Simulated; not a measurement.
# Nudged elastic band run: BW12C12F3

Input:

```yaml
crystal:
  lattice:
    - [5.7974, 0.0, 0.0]
    - [-2.8987, 5.020696, 0.0]
    - [0.0, 0.0, 20.07375]
  atoms:
    - { symbol: W, position: [0.0, 0.0, 0.0498163] }
    - { symbol: C, position: [0.3333333, 0.1666667, 0.1202939] }
    - { symbol: W, position: [-4.82e-06, 6.4e-07, 0.1904243] }
    - { symbol: C, position: [0.33333786, 0.16667778, 0.25898157] }
    - { symbol: W, position: [-4.43e-06, 2.91e-06, 0.33409143] }
    - { symbol: C, position: [0.3333466, 0.16666864, 0.38844698] }
    - { symbol: W, position: [0.0, 0.5, 0.0498163] }
    - { symbol: C, position: [0.3333333, 0.6666667, 0.1202939] }
    - { symbol: W, position: [-2.633e-05, 0.49998872, 0.19041994] }
    - { symbol: C, position: [0.33332957, 0.66666951, 0.25898486] }
    - { symbol: W, position: [0.00028746, 0.50015152, 0.33406838] }
    - { symbol: C, position: [0.33332654, 0.6666569, 0.38883967] }
    - { symbol: W, position: [0.5, 0.0, 0.0498163] }
    - { symbol: C, position: [0.8333333, 0.1666667, 0.1202939] }
    - { symbol: W, position: [0.50000977, 2.383e-05, 0.19042017] }
    - { symbol: C, position: [0.83331798, 0.16667505, 0.25898185] }
    - { symbol: W, position: [0.49983967, -0.00028942, 0.33406843] }
    - { symbol: C, position: [0.83331697, 0.16667695, 0.38844262] }
    - { symbol: W, position: [0.5, 0.5, 0.0498163] }
    - { symbol: C, position: [0.8333333, 0.6666667, 0.1202939] }
    - { symbol: W, position: [0.50001009, 0.49998945, 0.19042106] }
    - { symbol: C, position: [0.83333039, 0.66666189, 0.25898029] }
    - { symbol: W, position: [0.49984865, 0.50014532, 0.33407141] }
    - { symbol: C, position: [0.83330412, 0.66663716, 0.38844223] }
    - { symbol: B, position: [0.33194634, 0.6687021, 0.53089117] }
    - { symbol: F, position: [0.21479784, 0.40639367, 0.5325122] }
    - { symbol: F, position: [0.59433812, 0.81424312, 0.53233713] }
    - { symbol: F, position: [0.18671929, 0.78586357, 0.53205828] }
basis:
  ecutwfc: 420.0
kpoints:
  mp_grid: { grid: [3, 3, 1] }
hamiltonian:
  xc: pbesol
  pseudopotentials: { kind: paw, paw: { folder: soft_1 } }
scf:
  occupations: { method: fermi_dirac, width: 0.05 }
  lower_state_search: "off"
neb:
  images: 5
  f_tol: 0.05
  initial_path: idpp
  max_iterations: 24
  optimiser: fire
  constraints: [{ sites: [0, 1, 6, 7, 12, 13, 18, 19] }]
  final_atoms:
    - { symbol: W, position: [0.0, 0.0, 0.0498163] }
    - { symbol: C, position: [0.33333333, 0.16666666, 0.12029392] }
    - { symbol: W, position: [-0.00020163, -0.00019609, 0.19071229] }
    - { symbol: C, position: [0.33391042, 0.16619528, 0.25897835] }
    - { symbol: W, position: [0.00463228, 0.00216924, 0.33243802] }
    - { symbol: C, position: [0.33299116, 0.16670076, 0.39486577] }
    - { symbol: W, position: [-2.0e-08, 0.49999997, 0.0498163] }
    - { symbol: C, position: [0.33333331, 0.66666662, 0.12029392] }
    - { symbol: W, position: [-0.00022439, 0.50020153, 0.190501] }
    - { symbol: C, position: [0.33212935, 0.66670326, 0.25832535] }
    - { symbol: W, position: [0.00154232, 0.49857418, 0.33380614] }
    - { symbol: C, position: [0.33920054, 0.66050718, 0.38809237] }
    - { symbol: W, position: [0.5, 0.0, 0.0498163] }
    - { symbol: C, position: [0.83333333, 0.16666666, 0.12029392] }
    - { symbol: W, position: [0.50003783, -5.474e-05, 0.19064097] }
    - { symbol: C, position: [0.83328939, 0.16790125, 0.25830846] }
    - { symbol: W, position: [0.50049899, -0.00040339, 0.33427442] }
    - { symbol: C, position: [0.83963706, 0.16074228, 0.38805215] }
    - { symbol: W, position: [0.49999998, 0.49999997, 0.0498163] }
    - { symbol: C, position: [0.83333331, 0.66666662, 0.12029392] }
    - { symbol: W, position: [0.50019705, 0.50019899, 0.19072536] }
    - { symbol: C, position: [0.83407314, 0.66591255, 0.25953419] }
    - { symbol: W, position: [0.49800347, 0.49548479, 0.33250764] }
    - { symbol: C, position: [0.83135663, 0.66925579, 0.39470575] }
    - { symbol: B, position: [0.33436195, 0.16870774, 0.47245833] }
    - { symbol: F, position: [-0.16146595, 0.66278613, 0.46105296] }
    - { symbol: F, position: [0.45264058, 0.06551643, 0.50808997] }
    - { symbol: F, position: [0.21454955, 0.27671014, 0.50571279] }
  order_check: false
```

Run as:

```bash
$ dft run input.yaml --threads 4 --pin off --max-ram 10240MiB --backend cpu --events-out ev --progress --plain --runs-dir out
```

Output, in part (warnings, iteration lines):

```
NEB end point (image 0): max|allowed force component| = 2.319e-2 eV/Å (the criterion of neb.relax_end_points is 1.000e-2)
NEB end point (image 6): max|allowed force component| = 1.959e-2 eV/Å (the criterion of neb.relax_end_points is 1.000e-2)
NEB iter   1: max|band force component| = 5.455e0 eV/Å  barrier→ = 6.8789 eV  barrier← = 7.6860 eV  Δτ_max = 0.0854 Å  (111 SCF iters)
NEB iter   2: max|band force component| = 4.978e0 eV/Å  barrier→ = 6.3638 eV  barrier← = 7.1709 eV  Δτ_max = 0.1573 Å  (56 SCF iters)
NEB iter   3: max|band force component| = 4.082e0 eV/Å  barrier→ = 6.1977 eV  barrier← = 7.0048 eV  Δτ_max = 0.0753 Å  (56 SCF iters)
NEB iter   4: max|band force component| = 3.727e0 eV/Å  barrier→ = 5.9351 eV  barrier← = 6.7422 eV  Δτ_max = 0.0582 Å  (52 SCF iters)
NEB iter   5: max|band force component| = 2.952e0 eV/Å  barrier→ = 5.8174 eV  barrier← = 6.6245 eV  Δτ_max = 0.1009 Å  (51 SCF iters)
NEB iter   6: max|band force component| = 3.926e0 eV/Å  barrier→ = 5.7709 eV  barrier← = 6.5779 eV  Δτ_max = 0.0607 Å  (53 SCF iters)
NEB iter   7: max|band force component| = 3.408e0 eV/Å  barrier→ = 5.7131 eV  barrier← = 6.5202 eV  Δτ_max = 0.0534 Å  (49 SCF iters)
NEB iter   8: max|band force component| = 3.206e0 eV/Å  barrier→ = 5.6579 eV  barrier← = 6.4650 eV  Δτ_max = 0.0535 Å  (48 SCF iters)
NEB iter   9: max|band force component| = 3.039e0 eV/Å  barrier→ = 5.6224 eV  barrier← = 6.4295 eV  Δτ_max = 0.0500 Å  (45 SCF iters)
NEB iter  10: max|band force component| = 2.750e0 eV/Å  barrier→ = 5.5931 eV  barrier← = 6.4001 eV  Δτ_max = 0.0957 Å  (44 SCF iters)
NEB iter  11: max|band force component| = 1.997e0 eV/Å  barrier→ = 5.5483 eV  barrier← = 6.3554 eV  Δτ_max = 0.1309 Å  (47 SCF iters)
NEB iter  12: max|band force component| = 1.888e0 eV/Å  barrier→ = 5.4827 eV  barrier← = 6.2898 eV  Δτ_max = 0.0280 Å  (48 SCF iters)
NEB iter  13: max|band force component| = 1.155e0 eV/Å  barrier→ = 5.4622 eV  barrier← = 6.2693 eV  Δτ_max = 0.0399 Å  (42 SCF iters)
NEB iter  14: max|band force component| = 9.798e-1 eV/Å  barrier→ = 5.4275 eV  barrier← = 6.2346 eV  Δτ_max = 0.0502 Å  (43 SCF iters)
NEB iter  15: max|band force component| = 9.693e-1 eV/Å  barrier→ = 5.3749 eV  barrier← = 6.1820 eV  Δτ_max = 0.0561 Å  (45 SCF iters)
NEB iter  16: max|band force component| = 9.242e-1 eV/Å  barrier→ = 5.3049 eV  barrier← = 6.1119 eV  Δτ_max = 0.0146 Å  (43 SCF iters)
NEB iter  17: max|band force component| = 7.247e-1 eV/Å  barrier→ = 5.2864 eV  barrier← = 6.0935 eV  Δτ_max = 0.0266 Å  (40 SCF iters)
NEB iter  18: max|band force component| = 7.583e-1 eV/Å  barrier→ = 5.2503 eV  barrier← = 6.0574 eV  Δτ_max = 0.0147 Å  (42 SCF iters)
NEB iter  19: max|band force component| = 6.550e-1 eV/Å  barrier→ = 5.2310 eV  barrier← = 6.0381 eV  Δτ_max = 0.0127 Å  (38 SCF iters)
NEB iter  20: max|band force component| = 7.316e-1 eV/Å  barrier→ = 5.2118 eV  barrier← = 6.0189 eV  Δτ_max = 0.0265 Å  (35 SCF iters)
NEB iter  21: max|band force component| = 7.518e-1 eV/Å  barrier→ = 5.1734 eV  barrier← = 5.9805 eV  Δτ_max = 0.0407 Å  (38 SCF iters)
NEB iter  22: max|band force component| = 7.054e-1 eV/Å  barrier→ = 5.1135 eV  barrier← = 5.9206 eV  Δτ_max = 0.0537 Å  (40 SCF iters)
NEB iter  23: max|band force component| = 7.351e-1 eV/Å  barrier→ = 5.0297 eV  barrier← = 5.8368 eV  Δτ_max = 0.0672 Å  (40 SCF iters)
NEB iter  24: max|band force component| = 8.132e-1 eV/Å  barrier→ = 4.9182 eV  barrier← = 5.7253 eV  Δτ_max = 0.0825 Å  (41 SCF iters)
Error: NEB band did not converge after 24 iterations: max|band force component| = 8.13e-1 eV/Å (threshold 5.0e-2); raise `neb.max_iterations` in a new run, which can start from the last band evaluated (`neb.initial_path`, with `crystal.atoms` and `neb.final_atoms` set to its first and last images), …
```

The run ended unconverged. The band didn't meet its force threshold, so its energies are provisional: the largest band force was still 0.81 eV/Å, and over the last iterations the top moved between 4.92 and 5.11 eV. Limits of this set-up: coarse k mesh, thin slab, slab without dipole correction, no dispersion correction for a molecule that may bind weakly, PAW files made for another functional, a typed lattice constant that wasn't relaxed here.

Final band (atoms are numbered from 1 in the order of the input):

| image | path coordinate (Å) | energy (eV) | B25–F26 (Å) | C6–B25 (Å) | C24–F26 (Å) |
| --- | --- | --- | --- | --- | --- |
| 0 | 0.00 | 0.00 | 1.32 | 4.06 | 4.25 |
| 1 | 1.43 | 0.01 | 1.32 | 3.86 | 4.05 |
| 2 | 2.87 | 0.10 | 1.32 | 3.69 | 3.49 |
| 3 | 4.31 | 4.92 | 2.38 | 3.18 | 2.38 |
| 4 | 5.74 | 2.79 | 2.78 | 2.57 | 1.38 |
| 5 | 7.17 | -0.13 | 2.70 | 1.66 | 1.33 |
| 6 | 8.62 | -0.81 | 2.90 | 1.56 | 1.33 |

Time of the run: 52 min on 4 threads of Arm Neoverse V1, on a shared host, peak memory 3.6 GiB.
